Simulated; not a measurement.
# Pb (P6_3/mmc): from the listed cell to zero pressure

Aim: the volume at which the pressure of Pb (P6_3/mmc) vanishes. Whether the element takes this structure at low temperature is a separate question.

This is Pb in the hcp structure; at room conditions it is fcc.

Method: DFT r²SCAN, scalar-relativistic, plane waves, PAW.

### Step 1. The structure to begin with

The structure is hexagonal, space group P6_3/mmc (No. 194). Conventional cell: a = 3.480 Å, b = 3.480 Å, c = 5.590 Å, α = 90.00°, β = 90.00°, γ = 120.00°. Around Pb (site symmetry -6m2) lie 12 Pb at 3.44 to 3.48 Å.

Coordinates:

```cif
data_structure
_symmetry_space_group_name_H-M 'P6_3/mmc'
_symmetry_Int_Tables_number 194
_cell_length_a 3.4800
_cell_length_b 3.4800
_cell_length_c 5.5900
_cell_angle_alpha 90.000
_cell_angle_beta 90.000
_cell_angle_gamma 120.000
_cell_volume 58.63
loop_
_atom_site_label
_atom_site_type_symbol
_atom_site_symmetry_multiplicity
_atom_site_Wyckoff_symbol
_atom_site_fract_x
_atom_site_fract_y
_atom_site_fract_z
_atom_site_occupancy
Pb1 Pb 2 c 0.33333 0.66667 0.25000 1
```

### Step 2. First run, at the start cell

input.yaml

```yaml
crystal:
  lattice:
    - [3.48, 0.0, 0.0]
    - [-1.74, 3.0137684052, 0.0]
    - [0.0, 0.0, 5.59]
  atoms:
    - { symbol: Pb, position: [0.3333333333, 0.6666666667, 0.25] }
    - { symbol: Pb, position: [0.6666666667, 0.3333333333, 0.75] }
basis:
  ecutwfc: 420
  ecutrho_ratio: 4
kpoints:
  mp_grid: { grid: [6, 6, 4] }
hamiltonian:
  xc: pbe
scf:
  occupations: { method: gaussian, width: 0.05 }
output:
  forces: true
  stress: true
  eigenvalues: true
relax:
  f_tol: 0.03
  max_steps: 60
  cell: { stress_tol: 0.3 }
```

Launch:

```console
$ dft run input.yaml --threads 1 --pin off --max-ram 2560MiB --backend cpu --events-out ev --progress --plain --runs-dir out
```

Output, cut to the lines that bear on the results:

```text
Warning: RAYON_NUM_THREADS=1 ignored (pool sized by the plan → 1); use --threads N
[...]
Pseudopotentials: kind: paw
Pseudopotential: Pb, paw, valence charge 14, recommended cutoff 420 eV (normal), Pb.paw
Functional definition: PBE
[...]
Crystal: 2 atoms, lattice volume = 58.627 Å³
Basis set: ecut = 420 eV, 1117 PW (Γ), exchange–correlation on 48×48×80 points (8 copies of the dense FFT grid, shifted against one another)
Bands: 18, of which v1, the nominal top of the filled ones, is band 14 counted from 1 (13 counted from 0)
Symmetry: 24 space group operations
Space group: P63/mmc (ITA 194), of the structure as read, at distance tolerance 3.9e-5 Å
k-points: 21 of 144
[...]
SCF iter   1: F=—  HF=-23812.657089 eV  |F-HF|=—  |Δ(HF+E_count)|=         —  Δρ=9.12e-4  dr2=5.56e-4  ethr=1.77e-3  ⟨swp⟩=6.4  Hψ=1822  notcnv=0
[...]
relax step   1: F+E_penalty+E_count = -23812.65551456 eV  Δ(F+E_penalty+E_count) = +0.000e0 eV  max|allowed force component| = 1.388e-17 eV/Å  Δτ_max = 0.0000 Å  P = +4.578 GPa  Ω = 58.627 Å³  (6 SCF iters, dr2 threshold 1.00e-7 eV, accepted)
[...]
relax step   4: F+E_penalty+E_count = -23812.74586925 eV  Δ(F+E_penalty+E_count) = -1.338e-3 eV  max|allowed force component| = 8.327e-17 eV/Å  Δτ_max = 0.0000 Å  P = +0.047 GPa  Ω = 64.095 Å³  energy of the carried Pulay correction = -7.564e-4 eV  (4 SCF iters, dr2 threshold 2.00e-7 eV, accepted)
[...]
relax step   5: F+E_penalty+E_count = -23812.74658947 eV  Δ(F+E_penalty+E_count) = -7.202e-4 eV  max|allowed force component| = 6.939e-17 eV/Å  Δτ_max = 0.0000 Å  P = +0.044 GPa  Ω = 64.095 Å³  stress off target by 1.04e-1 GPa  SCF on the basis re-selected at this cell (its energy is not [...]
SCF converged after 4 iterations
Free energy (F): -23812.746589 eV
[...]
E sigma→0 (E₀):  -23812.745684 eV
Entropy (-TS):   -0.001810 eV (-0.905 meV/atom)
Fermi energy:    10.028283 eV
[...]
--- Forces (eV/Å), atoms counted from 1 ---
  atom   1  Pb    -0.00000000     0.00000000     0.00000000
  atom   2  Pb    -0.00000000    -0.00000000    -0.00000000
[...]
--- Stress (GPa, compression-positive) ---
        0.013906       0.000000      -0.000000
       -0.000000       0.013906      -0.000000
       -0.000000      -0.000000       0.103623
  P = ⅓ Tr σ = 0.0438 GPa (0.438 kbar)
--- Band table (eV; the first three rows and the last of 21) ---
  k-point 0: bands = ["-6.8930", "-6.8577", "-6.8577", "-6.8381", "-6.8381", "-6.8362", "-6.8362", "-6.8355", "-6.6468", "-6.6468", "-1.2315", "2.6712", "6.4099", "14.6767", "14.6767", "16.5619", "16.5619", "17.7856"]
[...]
--- Relaxed structure (4 steps of the walk, 4 accepted, 1 SCFs on fresh bases) ---
  F+E_penalty+E_count = -23812.74658947 eV   max|allowed force component| = 6.939e-17 eV/Å   (the final SCF, on the basis selected at the relaxed cell)
  cell:  # Å, volume = 64.0952 Å³
    - [3.6513874054997895, 1.6562427369640263e-32, -2.7231643576868826e-18]
    - [-1.8256937027498947, 3.162194252221369, 1.3615821788434428e-18]
    - [-4.37427837913607e-18, 2.956065421322666e-33, 5.551096649371194]
  atoms:
    - { symbol: Pb, position: [0.33333333333333337, 0.6666666666666667, 0.24999999999999997] }
    - { symbol: Pb, position: [0.6666666666666667, 0.33333333333333337, 0.7499999999999999] }
```

Wall time 3.4 s (1 thread of Intel Xeon 6975P-C (Granite Rapids), shared host); peak memory 0.38 GiB.

Step by step:

```tsv
step	energy from step 1 (meV/atom)	largest force component (eV/Å)	pressure (GPa)	volume (Å³/atom)
1	0.0	0.000	4.58	29.314
2	-40.6	0.000	-0.79	32.717
3	-44.5	0.000	-0.27	32.282
4	-45.2	0.000	0.05	32.048
5	-45.5	0.000	0.04	32.048
```

Step 1 is the start. Step 5 repeats the geometry before it on a plane-wave basis chosen anew for the final cell, which shifts the energy by -0.4 meV/atom.

This gives: volume 32.048 Å³/atom, pressure 0.04 GPa, metallic.

### Step 3. Another level, run 2

input.yaml

```yaml
crystal:
  lattice:
    - [3.6513874055, 0.0, 0.0]
    - [-1.8256937027, 3.1621942522, 0.0]
    - [0.0, 0.0, 5.5510966494]
  atoms:
    - { symbol: Pb, position: [0.3333333333, 0.6666666667, 0.25] }
    - { symbol: Pb, position: [0.6666666667, 0.3333333333, 0.75] }
basis:
  ecutwfc: 500
  ecutrho_ratio: 4
kpoints:
  mp_grid: { grid: [14, 14, 8] }
hamiltonian:
  xc: r2scan
scf:
  occupations: { method: gaussian, width: 0.05 }
output:
  forces: true
  stress: true
  eigenvalues: true
relax:
  f_tol: 0.02
  max_steps: 40
  cell: { stress_tol: 0.2, fix: [volume] }
```

Launch:

```console
$ dft run input.yaml --threads 1 --pin off --max-ram 2560MiB --backend cpu --events-out ev --progress --plain --runs-dir out
```

Output:

```text
Warning: RAYON_NUM_THREADS=1 ignored (pool sized by the plan → 1); use --threads N
Engine: dft, x86_64-unknown-linux-gnu
Pseudopotentials: kind: paw
Pseudopotential: Pb, paw, valence charge 14, recommended cutoff 500 eV (meta_gga), Pb.paw
Functional definition: r2SCAN
  parameter k0 = 0.174
  parameter k1 = 0.065
  parameter a1 = 4.9479
  exchange = r2scan_x(k0 = k0, k1 = k1, a1 = a1)
  correlation = r2scan_c
Crystal: 2 atoms, lattice volume = 64.095 Å³
Basis set: ecut = 500 eV, 1641 PW (Γ), exchange–correlation on 108×108×180 points (64 copies of the dense FFT grid, shifted against one another)
Bands: 18, of which v1, the nominal top of the filled ones, is band 14 counted from 1 (13 counted from 0)
Symmetry: 24 space group operations
Space group: P63/mmc (ITA 194), of the structure as read, at distance tolerance 4.0e-5 Å
k-points: 120 of 1568
Non-local potential: Pb, projectors of the file, l = 0: 2, l = 1: 2, l = 2: 2, l = 3: 2
PAW form: soft (Blöchl's): semilocal exchange-correlation on the pseudo side does not see the compensation charge
PAW frozen core: Pb, regenerated for the run's functional (the file was generated under x = pbe(κ = 0.804, μ = 0.2195149727645171), c = pbe(β = 0.06672455060314922))
PAW one-centre angular grid: Pb, 590 points (default); XC on 160 Gauss nodes
Initial density: superposition of atomic densities (neutral atoms: chi_scale 0, normalization atom), corrected by the library's trained network
Initial wavefunctions: pseudopotential atomic-orbital guess
Functional: x = r2scan, c = r2scan; τ floored in thin density (d = 2e-4 eV/Å³)
SCF iter   1: F=—  HF=-23841.640250 eV  |F-HF|=—  |Δ(HF+E_count)|=         —  Δρ=6.74e-3  dr2=2.01e-2  dr2_τ=1.06e-3  ethr=1.77e-3  ⟨swp⟩=6.1  Hψ=10970  notcnv=0
preconditioner: auto → Resta (q_TF=auto, 2.377 Å⁻¹)  ε∞=3.0  [insulator: Δε(μ)=0.055 eV  Ē_g=17.408 eV  σ=0.050 eV  W_gap=0.57  n_scr=22 (ndim 8)  ℏωp=24.5 eV  f_vac=0.000  D(μ)=0.79/eV (n_scr^D=2)  ε∞_Penn≈3.0]
SCF iter   2: F=—  HF=-23841.637012 eV  |F-HF|=—  |Δ(HF+E_count)|=   3.24e-3  Δρ=2.39e-3  dr2=2.46e-3  dr2_τ=1.27e-4  ethr=7.17e-5  ⟨swp⟩=2.8  Hψ=5128  notcnv=0  defer=43
SCF iter   3: F=—  HF=-23841.637082 eV  |F-HF|=—  |Δ(HF+E_count)|=   7.04e-5  Δρ=4.41e-4  dr2=1.17e-4  dr2_τ=4.47e-6  ethr=8.79e-6  ⟨swp⟩=2.0  Hψ=3883  notcnv=0  defer=43
SCF iter   4: F=—  HF=-23841.637247 eV  |F-HF|=—  |Δ(HF+E_count)|=   1.64e-4  Δρ=1.42e-4  dr2=9.83e-6  dr2_τ=2.83e-7  ethr=4.19e-7  ⟨swp⟩=2.0  Hψ=3788  notcnv=0  defer=43
SCF iter   5: F=—  HF=-23841.637257 eV  |F-HF|=—  |Δ(HF+E_count)|=   1.03e-5  Δρ=3.69e-5  dr2=6.00e-7  dr2_τ=4.03e-8  ethr=3.51e-8  ⟨swp⟩=2.0  Hψ=3788  notcnv=0  defer=43
SCF iter   6: F=-23841.637257 eV  HF=-23841.637257 eV  |F-HF|=1.65e-8  |Δ(HF+E_count)|=   2.10e-7  Δρ=4.89e-6  dr2=1.26e-8  dr2_τ=3.08e-10  ethr=3.57e-10  ⟨swp⟩=8.0  Hψ=10567  notcnv=0
SCF 1 converged in 6 iterations: F = -23841.637257 eV  dr2 = 1.26e-8
relax step   1: F+E_penalty+E_count = -23841.63725735 eV  Δ(F+E_penalty+E_count) = +0.000e0 eV  max|allowed force component| = 9.714e-17 eV/Å  Δτ_max = 0.0000 Å  P = -0.995 GPa  Ω = 64.095 Å³  fix = [volume]  reactions: volume -0.995 GPa  (6 SCF iters, dr2 threshold 1.00e-7 eV, accepted)
[... 13 lines left out ...]
relax step   2: F+E_penalty+E_count = -23841.66039844 eV  Δ(F+E_penalty+E_count) = -2.314e-2 eV  max|allowed force component| = 6.476e-17 eV/Å  Δτ_max = 0.0000 Å  P = -1.214 GPa  Ω = 64.095 Å³  energy of the carried Pulay correction = +5.540e-6 eV  fix = [volume]  reactions: volume -1.214 GPa  (7 SCF iters, dr2 threshold 2.00e-7 eV, accepted)
[... 10 lines left out ...]
relax step   3: F+E_penalty+E_count = -23841.67226937 eV  Δ(F+E_penalty+E_count) = -1.187e-2 eV  max|allowed force component| = 3.585e-17 eV/Å  Δτ_max = 0.0000 Å  P = -1.441 GPa  Ω = 64.095 Å³  energy of the carried Pulay correction = +1.164e-5 eV  fix = [volume]  reactions: volume -1.441 GPa  (6 SCF iters, dr2 threshold 2.00e-7 eV, accepted)
[... 10 lines left out ...]
relax step   4: F+E_penalty+E_count = -23841.67279629 eV  Δ(F+E_penalty+E_count) = -5.269e-4 eV  max|allowed force component| = 1.087e-16 eV/Å  Δτ_max = 0.0000 Å  P = -1.455 GPa  Ω = 64.095 Å³  energy of the carried Pulay correction = +1.368e-5 eV  fix = [volume]  reactions: volume -1.455 GPa  (6 SCF iters, dr2 threshold 1.85e-7 eV, accepted)
[... 7 lines left out ...]
relax step   5: F+E_penalty+E_count = -23841.67288534 eV  Δ(F+E_penalty+E_count) = -8.905e-5 eV  max|allowed force component| = 8.558e-17 eV/Å  Δτ_max = 0.0000 Å  P = -1.453 GPa  Ω = 64.095 Å³  fix = [volume]  reactions: volume -1.453 GPa  stress off target by 5.42e-2 GPa on what of the cell is left free  SCF on the basis re-selected at this cell (its energy is not comparable with the rows above)  (4 SCF iters)
basis re-selected at this cell: Δ(F+E_penalty+E_count) = -8.905e-5 eV, ΔP = +0.002 GPa vs the last step (what re-selecting the basis moved, of the pressure what is left beyond the Pulay correction that the steps carried, after the strain that the cell walked since its last selection, with what the two solves' SCF thresholds leave and, on support functions, any second-order correction that the steps lacked; it is no measure of the basis error at this ecutwfc). This SCF's stress stands 5.42e-2 GPa from its target on what of the cell is left free (relax.cell.stress_tol is 2.00e-1 GPa) and its largest allowed force component is 8.56e-17 eV/Å (relax.f_tol is 2.00e-2 eV/Å): within both
SCF converged after 4 iterations
Free energy (F): -23841.672885 eV
Harris-Foulkes:  -23841.672885 eV  (|F-HF|=4.29e-10)
Internal energy: -23841.671496 eV  (E = F + TS)
E sigma→0 (E₀):  -23841.672191 eV
Entropy (-TS):   -0.001389 eV (-0.695 meV/atom)
Fermi energy:    10.077810 eV
--- Per-component energies (eV) ---
  E_band       = -112.168472
  E_kinetic    = 575.601638
  E_local      = -2107.982339  (includes V_loc(G=0)·N_el)
  E_nonlocal   = 700.684117
  E_hartree    = 837.231059
  E_xc         = -415.299602
  E_vxc        = -289.047307  (∫ρ·V_xc dr)
  E_paw        = -20867.725350  (= ΣΔE_a)
  E_vpaw       = -687.373569  (= ΣTr[D̂ρ^β])
  E_aug_tail   = 0.000038  (compensation charges beyond the density's cutoff)
  E_vtau       = 21.486739  (kinetic-family band-sum trace: ∫τ·v_τ [+ j·A + Jᵃ·Aᵃ] dr)
  E_ewald      = -2566.112062
  E_core_change = 1.931005  (= ΣΔE_core)
  E_smearing   = -0.001389  (= −TS)
  E_closure    = 0.000000  (closes the sum)
  Σ components = -23841.672885   (vs F -23841.672885, Δ=0.00e0)
--- Forces (eV/Å), atoms counted from 1 ---
  atom   1  Pb    -0.00000000     0.00000000     0.00000000
  atom   2  Pb     0.00000000    -0.00000000    -0.00000000
  max |Σ_I F_I| component: 1.85e-17 eV/Å
--- Stress (GPa, compression-positive) ---
       -1.426327      -0.000000      -0.000000
       -0.000000      -1.426327       0.000000
       -0.000000       0.000000      -1.507655
  P = ⅓ Tr σ = -1.4534 GPa (-14.534 kbar)
--- Band table (eV; the first three rows and the last of 120) ---
  k-point 0: bands = ["-7.6662", "-7.6557", "-7.6288", "-7.6288", "-7.6121", "-7.6121", "-7.5500", "-7.5500", "-7.4128", "-7.4128", "-1.8186", "1.4993", "5.9591", "15.7948", "15.7948", "17.1189", "17.4672", "17.4672"]
  k-point 1: bands = ["-7.6651", "-7.6553", "-7.6324", "-7.6324", "-7.6147", "-7.6147", "-7.5405", "-7.5405", "-7.4161", "-7.4161", "-1.7465", "1.2217", "6.3932", "15.8515", "15.8515", "16.1596", "17.3995", "17.3995"]
  k-point 2: bands = ["-7.6623", "-7.6546", "-7.6381", "-7.6381", "-7.6214", "-7.6214", "-7.5181", "-7.5181", "-7.4260", "-7.4260", "-1.5303", "0.6061", "7.4763", "14.3467", "16.0160", "16.0160", "17.2056", "17.2056"]
  k-point 119: bands = ["-7.6639", "-7.6639", "-7.5707", "-7.5707", "-7.5427", "-7.5427", "-7.4884", "-7.4884", "-7.4038", "-7.4038", "2.7497", "2.7497", "7.5495", "7.5495", "8.9484", "8.9484", "14.6925", "14.6925"]
--- Relaxed structure (4 steps of the walk, 4 accepted, 1 SCFs on fresh bases) ---
  F+E_penalty+E_count = -23841.67288534 eV   max|allowed force component| = 8.558e-17 eV/Å   (the final SCF, on the basis selected at the relaxed cell)
  cell:  # Å, volume = 64.0952 Å³
    - [3.5407222629729294, -2.799249282515135e-11, 2.1123845760764802e-18]
    - [-1.7703611314622225, 3.0663554274936793, -1.0561922880237731e-18]
    - [3.2113960093304998e-18, 7.123819785870033e-33, 5.9035180023997444]
  atoms:
    - { symbol: Pb, position: [0.3333333333333333, 0.6666666666666666, 0.25000000000000006] }
    - { symbol: Pb, position: [0.6666666666666666, 0.33333333333333337, 0.75] }
```

It took 38 s on 1 thread of Intel Xeon 6975P-C (Granite Rapids), shared host; peak memory 0.64 GiB.

The steps of the relaxation:

```tsv
step	energy from step 1 (meV/atom)	largest force component (eV/Å)	pressure (GPa)	volume (Å³/atom)
1	0.0	0.000	-0.99	32.048
2	-11.6	0.000	-1.21	32.048
3	-17.5	0.000	-1.44	32.048
4	-17.8	0.000	-1.46	32.048
5	-17.8	0.000	-1.45	32.048
```

Step 1 is the start. Step 5 repeats the geometry before it on a plane-wave basis chosen anew for the final cell, which leaves the energy as it was.

In short: volume 32.048 Å³/atom, pressure -1.45 GPa, metallic.

### Step 4. A new volume, run 3

Edit input.yaml of step 3 so:

```diff
@@ -2,5 +2,5 @@
   lattice:
-    - [3.6513874055, 0.0, 0.0]
-    - [-1.8256937027, 3.1621942522, 0.0]
-    - [0.0, 0.0, 5.5510966494]
+    - [3.529249092, 0.0, 0.0]
+    - [-1.764624546, 3.05641937, 0.0]
+    - [0.0, 0.0, 5.8843885519]
   atoms:
@@ -22,4 +22,4 @@
 relax:
-  f_tol: 0.02
+  f_tol: 0.01
   max_steps: 40
-  cell: { stress_tol: 0.2, fix: [volume] }
+  cell: { stress_tol: 0.1, fix: [volume] }
```

Launch:

```console
$ dft run input.yaml --threads 1 --pin off --max-ram 2560MiB --backend cpu --events-out ev --progress --plain --runs-dir out
```

Output, cut to the lines that bear on the results:

```text
Warning: RAYON_NUM_THREADS=1 ignored (pool sized by the plan → 1); use --threads N
[...]
Pseudopotentials: kind: paw
Pseudopotential: Pb, paw, valence charge 14, recommended cutoff 500 eV (meta_gga), Pb.paw
Functional definition: r2SCAN
[...]
Crystal: 2 atoms, lattice volume = 63.474 Å³
Basis set: ecut = 500 eV, 1641 PW (Γ), exchange–correlation on 108×108×180 points (64 copies of the dense FFT grid, shifted against one another)
Bands: 18, of which v1, the nominal top of the filled ones, is band 14 counted from 1 (13 counted from 0)
Symmetry: 24 space group operations
Space group: P63/mmc (ITA 194), of the structure as read, at distance tolerance 4.0e-5 Å
k-points: 120 of 1568
[...]
SCF iter   1: F=—  HF=-23841.679536 eV  |F-HF|=—  |Δ(HF+E_count)|=         —  Δρ=6.82e-3  dr2=1.92e-2  dr2_τ=1.06e-3  ethr=1.77e-3  ⟨swp⟩=6.2  Hψ=10904  notcnv=0
[...]
--- Stress (GPa, compression-positive) ---
       -1.056452       0.000000       0.000000
        0.000000      -1.056452       0.000000
        0.000000      -0.000000      -1.126312
  P = ⅓ Tr σ = -1.0797 GPa (-10.797 kbar)
--- Band table (eV; the first three rows and the last of 120) ---
  k-point 0: bands = ["-7.5363", "-7.5241", "-7.4966", "-7.4966", "-7.4794", "-7.4794", "-7.4152", "-7.4152", "-7.2740", "-7.2740", "-1.7454", "1.6267", "6.0482", "15.9908", "15.9908", "17.3323", "17.6855", "17.6855"]
[...]
--- Relaxed structure (1 steps of the walk, 1 accepted, 1 SCFs on fresh bases) ---
  F+E_penalty+E_count = -23841.67780071 eV   max|allowed force component| = 5.551e-17 eV/Å   (the final SCF, on the basis selected at the relaxed cell)
  cell:  # Å, volume = 63.4741 Å³
    - [3.5292490920258865, 0.0, 0.0]
    - [-1.7646245460129433, 3.056419369977582, 0.0]
    - [0.0, 0.0, 5.8843885519]
  atoms:
    - { symbol: Pb, position: [0.3333333333333333, 0.6666666666666666, 0.25000000000000006] }
    - { symbol: Pb, position: [0.6666666666666666, 0.3333333333333333, 0.7500000000000001] }
```

It took 16 s on 1 thread of Intel Xeon 6975P-C (Granite Rapids), shared host; peak memory 0.64 GiB.

How the relaxation went:

```tsv
step	energy from step 1 (meV/atom)	largest force component (eV/Å)	pressure (GPa)	volume (Å³/atom)
1	0.0	0.000	-1.08	31.737
2	0.0	0.000	-1.08	31.737
```

Step 1 is the start. Step 2 repeats the geometry before it on a plane-wave basis chosen anew for the final cell, which leaves the energy as it was.

In short: volume 31.737 Å³/atom, pressure -1.08 GPa, a metal on this mesh.

### Step 5. Volume adjusted, run 4

Edit input.yaml of step 4 so:

```diff
@@ -2,5 +2,5 @@
   lattice:
-    - [3.529249092, 0.0, 0.0]
-    - [-1.764624546, 3.05641937, 0.0]
-    - [0.0, 0.0, 5.8843885519]
+    - [3.4988531099, 0.0, 0.0]
+    - [-1.7494265549, 3.0300956772, 0.0]
+    - [0.0, 0.0, 5.8337087147]
   atoms:
```

Launch:

```console
$ dft run input.yaml --threads 1 --pin off --max-ram 2560MiB --backend cpu --events-out ev --progress --plain --runs-dir out
```

Output, cut to the lines that bear on the results:

```text
Warning: RAYON_NUM_THREADS=1 ignored (pool sized by the plan → 1); use --threads N
[...]
Pseudopotentials: kind: paw
Pseudopotential: Pb, paw, valence charge 14, recommended cutoff 500 eV (meta_gga), Pb.paw
Functional definition: r2SCAN
[...]
Crystal: 2 atoms, lattice volume = 61.848 Å³
Basis set: ecut = 500 eV, 1581 PW (Γ), exchange–correlation on 108×108×180 points (64 copies of the dense FFT grid, shifted against one another)
Bands: 18, of which v1, the nominal top of the filled ones, is band 14 counted from 1 (13 counted from 0)
Symmetry: 24 space group operations
Space group: P63/mmc (ITA 194), of the structure as read, at distance tolerance 4.0e-5 Å
k-points: 120 of 1568
[...]
SCF iter   1: F=—  HF=-23841.683772 eV  |F-HF|=—  |Δ(HF+E_count)|=         —  Δρ=6.89e-3  dr2=1.90e-2  dr2_τ=1.23e-3  ethr=1.77e-3  ⟨swp⟩=6.2  Hψ=10900  notcnv=0
[...]
--- Stress (GPa, compression-positive) ---
       -0.020884       0.000000       0.000000
        0.000000      -0.020884       0.000000
        0.000000       0.000000      -0.023382
  P = ⅓ Tr σ = -0.0217 GPa (-0.217 kbar)
--- Band table (eV; the first three rows and the last of 120) ---
  k-point 0: bands = ["-7.1860", "-7.1690", "-7.1407", "-7.1407", "-7.1218", "-7.1218", "-7.0514", "-7.0514", "-6.8991", "-6.8991", "-1.5483", "1.9719", "6.2895", "16.5214", "16.5214", "17.9100", "18.2762", "18.2762"]
[...]
--- Relaxed structure (1 steps of the walk, 1 accepted, 1 SCFs on fresh bases) ---
  F+E_penalty+E_count = -23841.68348892 eV   max|allowed force component| = 2.313e-17 eV/Å   (the final SCF, on the basis selected at the relaxed cell)
  cell:  # Å, volume = 61.8482 Å³
    - [3.4988531098517415, -2.8867525253909896e-11, 0.0]
    - [-1.7494265549008707, 3.030095677256227, 0.0]
    - [0.0, 0.0, 5.8337087147]
  atoms:
    - { symbol: Pb, position: [0.3333333333333333, 0.6666666666666666, 0.25] }
    - { symbol: Pb, position: [0.6666666666666666, 0.3333333333333333, 0.75] }
```

It took 16 s on 1 thread of Intel Xeon 6975P-C (Granite Rapids), shared host; peak memory 0.63 GiB.

The steps of the relaxation:

```tsv
step	energy from step 1 (meV/atom)	largest force component (eV/Å)	pressure (GPa)	volume (Å³/atom)
1	0.0	0.000	-0.02	30.924
2	0.0	0.000	-0.02	30.924
```

Step 1 is the start. Step 2 repeats the geometry before it on a plane-wave basis chosen anew for the final cell, which leaves the energy as it was.

Result: volume 30.924 Å³/atom, pressure -0.02 GPa, metallic.

### Step 6. The runs together

```tsv
run	functional	volume (Å³/atom)	pressure (GPa)	energy from the first of its functional (meV/atom)	k mesh
1	PBE	32.048	0.04	0.0	6×6×4
2	r2SCAN	32.048	-1.45	0.0	14×14×8
3	r2SCAN	31.737	-1.08	-2.5	14×14×8
4	r2SCAN	30.924	-0.02	-5.3	14×14×8
```

The functional changes along the chain: a cheaper one finds the volume first.

### Step 7. What came out

| quantity | value |
| --- | --- |
| volume | 30.924 Å³/atom |
| pressure | -0.02 GPa |
| conventional cell | a = 3.499 Å, b = 3.499 Å, c = 5.834 Å, α = 90.00°, β = 90.00°, γ = 120.00° |
| gap on the mesh | none (metal) |

What this shows: The volume went from 29.31 to 30.92 Å³/atom (+5.5 %), where 0.02 GPa is left. Spin–orbit coupling is left out, though the cell holds Pb; in elements this heavy it can shift levels and gaps by tenths of an eV.
